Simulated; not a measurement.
**MgO: properties of a relaxed candidate**

The task, for MgO: see whether it has a gap, which orbitals make up the states near it and how charge is shared, tighten the relaxation, compute its phonons and locate the band edges and the effective masses.

Computed with an electronic-structure code (DFT PBE, scalar-relativistic, plane waves, PAW, unless a step's input says otherwise).

2 further runs of the same task are left out: 1 that didn't finish, 1 set aside as unsound or not needed.

## Step 1: Starting point

It takes space group P6_3/mmc (No. 194, hexagonal). Conventional cell: a = 3.521 Å, b = 3.521 Å, c = 4.237 Å, α = 90.00°, β = 90.00°, γ = 120.00°. Mg (site symmetry -6m2) has 5 O at 2.03 to 2.12 Å as nearest neighbours. O (site symmetry -6m2) has 5 Mg at 2.03 to 2.12 Å as nearest neighbours.

As a file:

```cif
data_structure
_symmetry_space_group_name_H-M 'P6_3/mmc'
_symmetry_Int_Tables_number 194
_cell_length_a 3.5207
_cell_length_b 3.5207
_cell_length_c 4.2374
_cell_angle_alpha 90.000
_cell_angle_beta 90.000
_cell_angle_gamma 120.000
_cell_volume 45.49
loop_
_atom_site_label
_atom_site_type_symbol
_atom_site_symmetry_multiplicity
_atom_site_Wyckoff_symbol
_atom_site_fract_x
_atom_site_fract_y
_atom_site_fract_z
_atom_site_occupancy
Mg1 Mg 2 c 0.66667 0.33333 0.75000 1
O1 O 2 d 0.66667 0.33333 0.25000 1
```

At a tolerance of 0.02 Å it has space group P6_3/mmc (No. 194); it has 11.37 Å³/atom, an uncorrected energy of -2.65 eV/atom over the elements.

## Step 2: Electronic structure at the relaxed geometry

Contents of input.yaml:

```yaml
crystal:
  lattice:
    - [3.5207161421, 0.0, 0.0]
    - [-1.760358071, 3.0490296186, 0.0]
    - [0.0, 0.0, 4.2374418908]
  atoms:
    - { symbol: Mg, position: [0.6666666667, 0.3333333333, 0.75] }
    - { symbol: Mg, position: [0.3333333333, 0.6666666667, 0.25] }
    - { symbol: O, position: [0.6666666667, 0.3333333333, 0.25] }
    - { symbol: O, position: [0.3333333333, 0.6666666667, 0.75] }
basis:
  ecutwfc: 420
kpoints:
  mp_grid: { grid: [6, 6, 6] }
  band_path:
    path:
      - [[0.0, 0.0, 0.0], [0.5, 0.0, 0.0], [0.33333333, 0.33333333, 0.0], [0.0, 0.0, 0.0], [0.0, 0.0, 0.5], [0.5, 0.0, 0.5], [0.33333333, 0.33333333, 0.5], [0.0, 0.0, 0.5]]
      - [[0.5, 0.0, 0.5], [0.5, 0.0, 0.0]]
      - [[0.33333333, 0.33333333, 0.5], [0.33333333, 0.33333333, 0.0]]
    npoints: 14
hamiltonian:
  xc: pbe
scf:
  occupations: { method: gaussian, width: 0.02 }
  n_extra_bands: 10
output:
  forces: true
  stress: true
  eigenvalues: true
  populations: true
  dos: { projected: true, de: 0.02, nscf_kmesh: { grid: [9, 9, 9] } }
  bader: true
  write_density: true
  write_potential: true
  elf: true
  volumetric_format: npy
```

Started as:

```console
$ dft run input.yaml --threads 1 --pin off --max-ram 2560MiB --backend cpu --events-out ev --progress --plain --runs-dir out
```

Log:

```text
Warning: RAYON_NUM_THREADS=1 ignored (pool sized by the plan → 1); use --threads N
scf.n_extra_bands = 10 over 16 filled bands (N_el = 32.0): the run solves 26 bands
Engine: dft, aarch64-unknown-linux-gnu
Pseudopotentials: kind: paw
Pseudopotential: Mg, paw, valence charge 10, recommended cutoff 420 eV (normal), Mg.paw
Pseudopotential: O, paw, valence charge 6, recommended cutoff 420 eV (normal), O.paw
Functional definition: PBE
  parameter kappa = 0.804
  parameter beta = 0.06672455060314922
  exchange = pbe_x(kappa = kappa, mu = beta*pi^2/3)
  correlation = pbe_c(beta = beta)
Crystal: 4 atoms, lattice volume = 45.488 Å³
Basis set: ecut = 420 eV, 909 PW (Γ), exchange–correlation on 48×48×60 points (8 copies of the dense FFT grid, shifted against one another)
Bands: 26, of which v1, the nominal top of the filled ones, is band 16 counted from 1 (15 counted from 0)
Symmetry: 24 space group operations
Space group: P63/mmc (ITA 194), of the structure as read, at distance tolerance 3.6e-5 Å
k-points: 28 of 216
Non-local potential: Mg, projectors of the file, l = 0: 3, l = 1: 2, l = 2: 1
Non-local potential: O, projectors of the file, l = 0: 2, l = 1: 2, l = 2: 1
PAW form: soft (Blöchl's): semilocal exchange-correlation on the pseudo side does not see the compensation charge
PAW one-centre angular grid: Mg, 110 points (default); XC on 64 Gauss nodes
PAW one-centre angular grid: O, 110 points (default); XC on 64 Gauss nodes
Initial density: superposition of atomic densities (neutral atoms: chi_scale 0, normalization atom), corrected by the library's trained network
Initial wavefunctions: pseudopotential atomic-orbital guess
Functional: x = pbe(κ = 0.804, μ = 0.2195149727645171), c = pbe(β = 0.06672455060314922)
SCF iter   1: F=—  HF=-4988.138510 eV  |F-HF|=—  |Δ(HF+E_count)|=         —  Δρ=1.14e-3  dr2=2.71e-4  ethr=1.77e-3  ⟨swp⟩=6.0  Hψ=3503  notcnv=0  defer=3
preconditioner: auto → Resta (q_TF=auto, 2.573 Å⁻¹)  ε∞=2.4  [insulator: Δε(μ)=3.272 eV  Ē_g=18.420 eV  σ=0.020 eV  W_gap=1.00  n_scr=20 (ndim 8)  ℏωp=22.0 eV  f_vac=0.063  D(μ)=0.00/eV (n_scr^D=0)  ε∞_Penn≈2.4]
SCF iter   2: F=—  HF=-4988.138691 eV  |F-HF|=—  |Δ(HF+E_count)|=   1.80e-4  Δρ=5.65e-4  dr2=6.90e-5  ethr=8.46e-7  ⟨swp⟩=2.4  Hψ=1600  notcnv=0  defer=51
SCF iter   3: F=—  HF=-4988.139319 eV  |F-HF|=—  |Δ(HF+E_count)|=   6.28e-4  Δρ=2.64e-4  dr2=1.93e-5  ethr=2.16e-7  ⟨swp⟩=3.0  Hψ=1207  notcnv=0  defer=51
SCF iter   4: F=—  HF=-4988.139351 eV  |F-HF|=—  |Δ(HF+E_count)|=   3.26e-5  Δρ=4.68e-5  dr2=6.35e-7  ethr=6.03e-8  ⟨swp⟩=2.4  Hψ=996  notcnv=0  defer=51
SCF iter   5: F=—  HF=-4988.139351 eV  |F-HF|=—  |Δ(HF+E_count)|=   8.05e-8  Δρ=3.29e-5  dr2=3.30e-7  ethr=1.98e-9  ⟨swp⟩=2.0  Hψ=1069  notcnv=0  defer=51
SCF iter   6: F=-4988.139351 eV  HF=-4988.139351 eV  |F-HF|=1.13e-8  |Δ(HF+E_count)|=   2.69e-8  Δρ=3.34e-6  dr2=4.55e-9  ethr=3.13e-10  ⟨swp⟩=10.5  Hψ=4314  notcnv=0
SCF 1 converged in 6 iterations: F = -4988.139351 eV  dr2 = 4.55e-9
NSCF: frozen V_eff on 129 k-points
NSCF: frozen V_eff on 60 k-points
SCF converged after 6 iterations
Free energy (F): -4988.139351 eV
Harris-Foulkes:  -4988.139351 eV  (|F-HF|=1.13e-8)
Internal energy: -4988.139351 eV  (E = F + TS)
E sigma→0 (E₀):  -4988.139351 eV
Fermi energy:    7.500992 eV
--- Per-component energies (eV) ---
  E_band       = -657.755295
  E_kinetic    = 508.680623
  E_local      = -3684.089822  (includes V_loc(G=0)·N_el)
  E_nonlocal   = 285.744228
  E_hartree    = 1312.596141
  E_xc         = -209.330404
  E_vxc        = -268.098716  (∫ρ·V_xc dr)
  E_paw        = -900.101262  (= ΣΔE_a)
  E_vpaw       = -125.187572  (= ΣTr[D̂ρ^β])
  E_aug_tail   = 0.004996  (compensation charges beyond the density's cutoff)
  E_ewald      = -2301.643852
  E_smearing   = -0.000000  (= −TS)
  E_closure    = -0.000000  (closes the sum)
  Σ components = -4988.139351   (vs F -4988.139351, Δ=0.00e0)
--- Forces (eV/Å), atoms counted from 1 ---
  atom   1  Mg    -0.00000000     0.00000000     0.00000000
  atom   2  Mg     0.00000000     0.00000000     0.00000000
  atom   3  O      0.00000000    -0.00000000     0.00000000
  atom   4  O      0.00000000    -0.00000000     0.00000000
  max |Σ_I F_I| component: 2.72e-17 eV/Å
--- Stress (GPa, compression-positive) ---
        0.015300      -0.000000       0.000000
       -0.000000       0.015300       0.000000
        0.000000       0.000000       0.047940
  P = ⅓ Tr σ = 0.0262 GPa (0.262 kbar)
--- Band table (eV; the first three rows and the last of 28) ---
  k-point 0: bands = ["-66.5184", "-66.5079", "-33.3010", "-33.2841", "-33.2841", "-33.2605", "-33.2605", "-33.2349", "-10.9257", "-9.6222", "2.3525", "4.2001", "4.2001", "5.0907", "5.0907", "5.8612", "9.1408", "15.0824", "17.8163", "18.2330", "18.2330", "21.2187", "21.2187", "21.3125", "21.3125", "21.9517"]
  k-point 1: bands = ["-66.5177", "-66.5086", "-33.2971", "-33.2825", "-33.2825", "-33.2621", "-33.2621", "-33.2398", "-10.8368", "-9.7061", "2.4698", "4.2559", "4.2559", "5.0270", "5.0270", "5.3607", "9.6887", "14.5988", "18.1466", "18.1466", "18.3159", "20.5381", "20.5381", "21.8653", "21.8653", "22.1584"]
  k-point 2: bands = ["-66.5157", "-66.5105", "-33.2860", "-33.2782", "-33.2782", "-33.2663", "-33.2663", "-33.2529", "-10.5941", "-9.9392", "2.8445", "4.4042", "4.4104", "4.4104", "4.8555", "4.8555", "10.8330", "13.4825", "18.1744", "18.1744", "19.4351", "19.4351", "19.6118", "22.3683", "23.1284", "23.1284"]
  k-point 27: bands = ["-66.5125", "-66.5125", "-33.3092", "-33.3092", "-33.2797", "-33.2797", "-33.2438", "-33.2438", "-9.9461", "-9.9461", "2.3788", "2.3788", "3.4833", "3.4833", "5.4963", "5.4963", "13.9151", "13.9151", "16.4527", "16.4527", "18.5587", "18.5587", "23.1368", "23.1368", "23.7706", "23.7706"]
--- Löwdin populations: 4 sites ---
  site symbol       q [e]
     0     Mg      8.4613
     1     Mg      8.4613
     2      O      7.3953
     3      O      7.3953
  spilling = 0.008961 (of n_electrons = 32.000000)
--- Bader charges: 4 sites ---
  site symbol  charge [e]  shift [e]
     0     Mg      1.7112     0.0048
     1     Mg      1.7112     0.0048
     2      O     -1.7112     0.0048
     3      O     -1.7112     0.0048
  estimated error of the sums over rays = 2.7e-4 e
```

Wall time 28 s (1 thread of Arm Neoverse V2, shared host); peak memory 0.32 GiB.

By site:

```
atom  Löwdin electrons  Bader charge (e)  Bader volume (Å³)
 Mg1              8.46             +1.71                5.0
 Mg2              8.46             +1.71                5.0
  O3              7.40             -1.71               17.7
  O4              7.40             -1.71               17.7
```

The Löwdin counts miss 0.29 of the 32 electrons, which the atomic orbitals do not span, so they are no charges.

From bands.tsv, the levels nearest the gap at the path's corners, in eV from the valence-band top:

```tsv
point	band 13	band 14	band 15	band 16	band 17	band 18
Γ	-1.66	-0.77	-0.77	0.00	3.28	9.22
M	-2.25	-1.92	-1.24	-0.51	6.92	8.76
K	-2.13	-1.74	-1.74	-0.87	7.22	8.97
Γ	-1.66	-0.77	-0.77	0.00	3.28	9.22
A	-1.23	-1.23	-1.23	-1.23	6.29	6.29
L	-1.48	-1.48	-0.78	-0.78	7.22	7.22
H	-2.38	-2.38	-0.36	-0.36	8.05	8.05
A	-1.23	-1.23	-1.23	-1.23	6.29	6.29
L	-1.48	-1.48	-0.78	-0.78	7.22	7.22
M	-2.25	-1.92	-1.24	-0.51	6.92	8.76
H	-2.38	-2.38	-0.36	-0.36	8.05	8.05
K	-2.13	-1.74	-1.74	-0.87	7.22	8.97
```

Highest filled and lowest empty level along the path:

```
distance (1/Å)  highest filled (eV)  lowest empty (eV)
          0.00                 0.00               3.28
          0.29                -0.16               4.09
          0.59                -0.58               5.61
          0.88                -0.52               6.75
          1.12                -0.53               6.93
          1.29                -0.66               7.04
          1.46                -0.81               7.16
          1.63                -0.87               7.22
          1.97                -0.76               6.78
          2.31                -0.45               5.22
          2.65                -0.05               3.58
          2.92                -0.11               3.39
          3.13                -0.76               4.12
          3.34                -1.04               5.15
          3.56                -1.23               6.29
          3.85                -1.05               6.50
          4.15                -0.86               6.92
          4.44                -0.78               7.18
          4.67                -0.74               7.25
          4.84                -0.55               7.51
          5.01                -0.41               7.87
          5.18                -0.36               8.05
          5.52                -0.51               7.53
          5.86                -0.82               6.84
          6.20                -1.15               6.37
          6.42                -0.69               7.18
          6.64                -0.53               7.07
          6.85                -0.68               6.98
          7.06                -0.52               6.92
          7.22                -0.40               7.86
          7.43                -0.71               7.52
          7.64                -1.05               7.30
          7.85                -0.87               7.22
```

Counts of states by energy window (eV from the valence-band top), total and by projection:

```csv
from,to,total,Mg 3s,O 2p
-3,-2,2.37,0.15,2.12
-2,-1,3.65,0.05,3.47
-1,0,3.36,0.01,3.29
0,1,0.00,0.00,0.00
1,2,0.00,0.00,0.00
2,3,0.00,0.00,0.00
3,4,0.03,0.02,0.00
4,5,0.14,0.08,0.02
5,6,0.35,0.19,0.06
6,7,0.96,0.38,0.13
7,8,1.18,0.25,0.09
8,9,0.83,0.19,0.04
```

A further 23 or so states lie below the table's range.

Density in a lattice plane of the grid's cell (edges 3.52 and 4.24 Å, at 0.333 of the third edge), which holds Mg and O.

Ten even steps from '0' (0.06 e/Å³) to '9' (27.23 e/Å³):
```
00000000000000000000
00000000000000000000
00000000000022210000
00000000000257641000
00000000000379952000
00000000000257641000
00000000000022210000
00000000000000000000
00000000000000000000
00000000000000000000
00000000000000000000
00000000000000000000
00000000000011110000
00000000000112211000
00000000000122221000
00000000000112211000
00000000000011110000
00000000000000000000
00000000000000000000
00000000000000000000
```
Columns run along the first of these edges and rows up along the second, over one cell in 20 and 20 even steps from the bottom left corner. Atoms in the plane (fractional): Mg at (0.67, 0.75), O at (0.67, 0.25).

ELF in the same plane.

Ten even steps from '0' (0.02) to '9' (0.83):
```
11232210000000000000
23455431000122221000
35666642001344443100
36777752003443344200
36777752013432234300
36777752003443344200
35666642001344443100
23455431000122221000
11232210000000000000
00111000112333333210
10000001247889987642
20000012579999999864
30000014789998999986
31000025899975689997
41000025899863479997
31000025899975689997
30000014789998999986
20000012579999999864
10000001247889987642
00111000112333333210
```
Columns run along the first of these edges and rows up along the second, over one cell in 20 and 20 even steps from the bottom left corner. Atoms in the plane (fractional): Mg at (0.67, 0.75), O at (0.67, 0.25).

Both are smooth fields of the valence electrons: close to the nuclei they are not physical.

Maxima of ELF outside the ion cores: 0.83 in the shell around O, 0.7 Å from O.

[end of part 1 of 3]
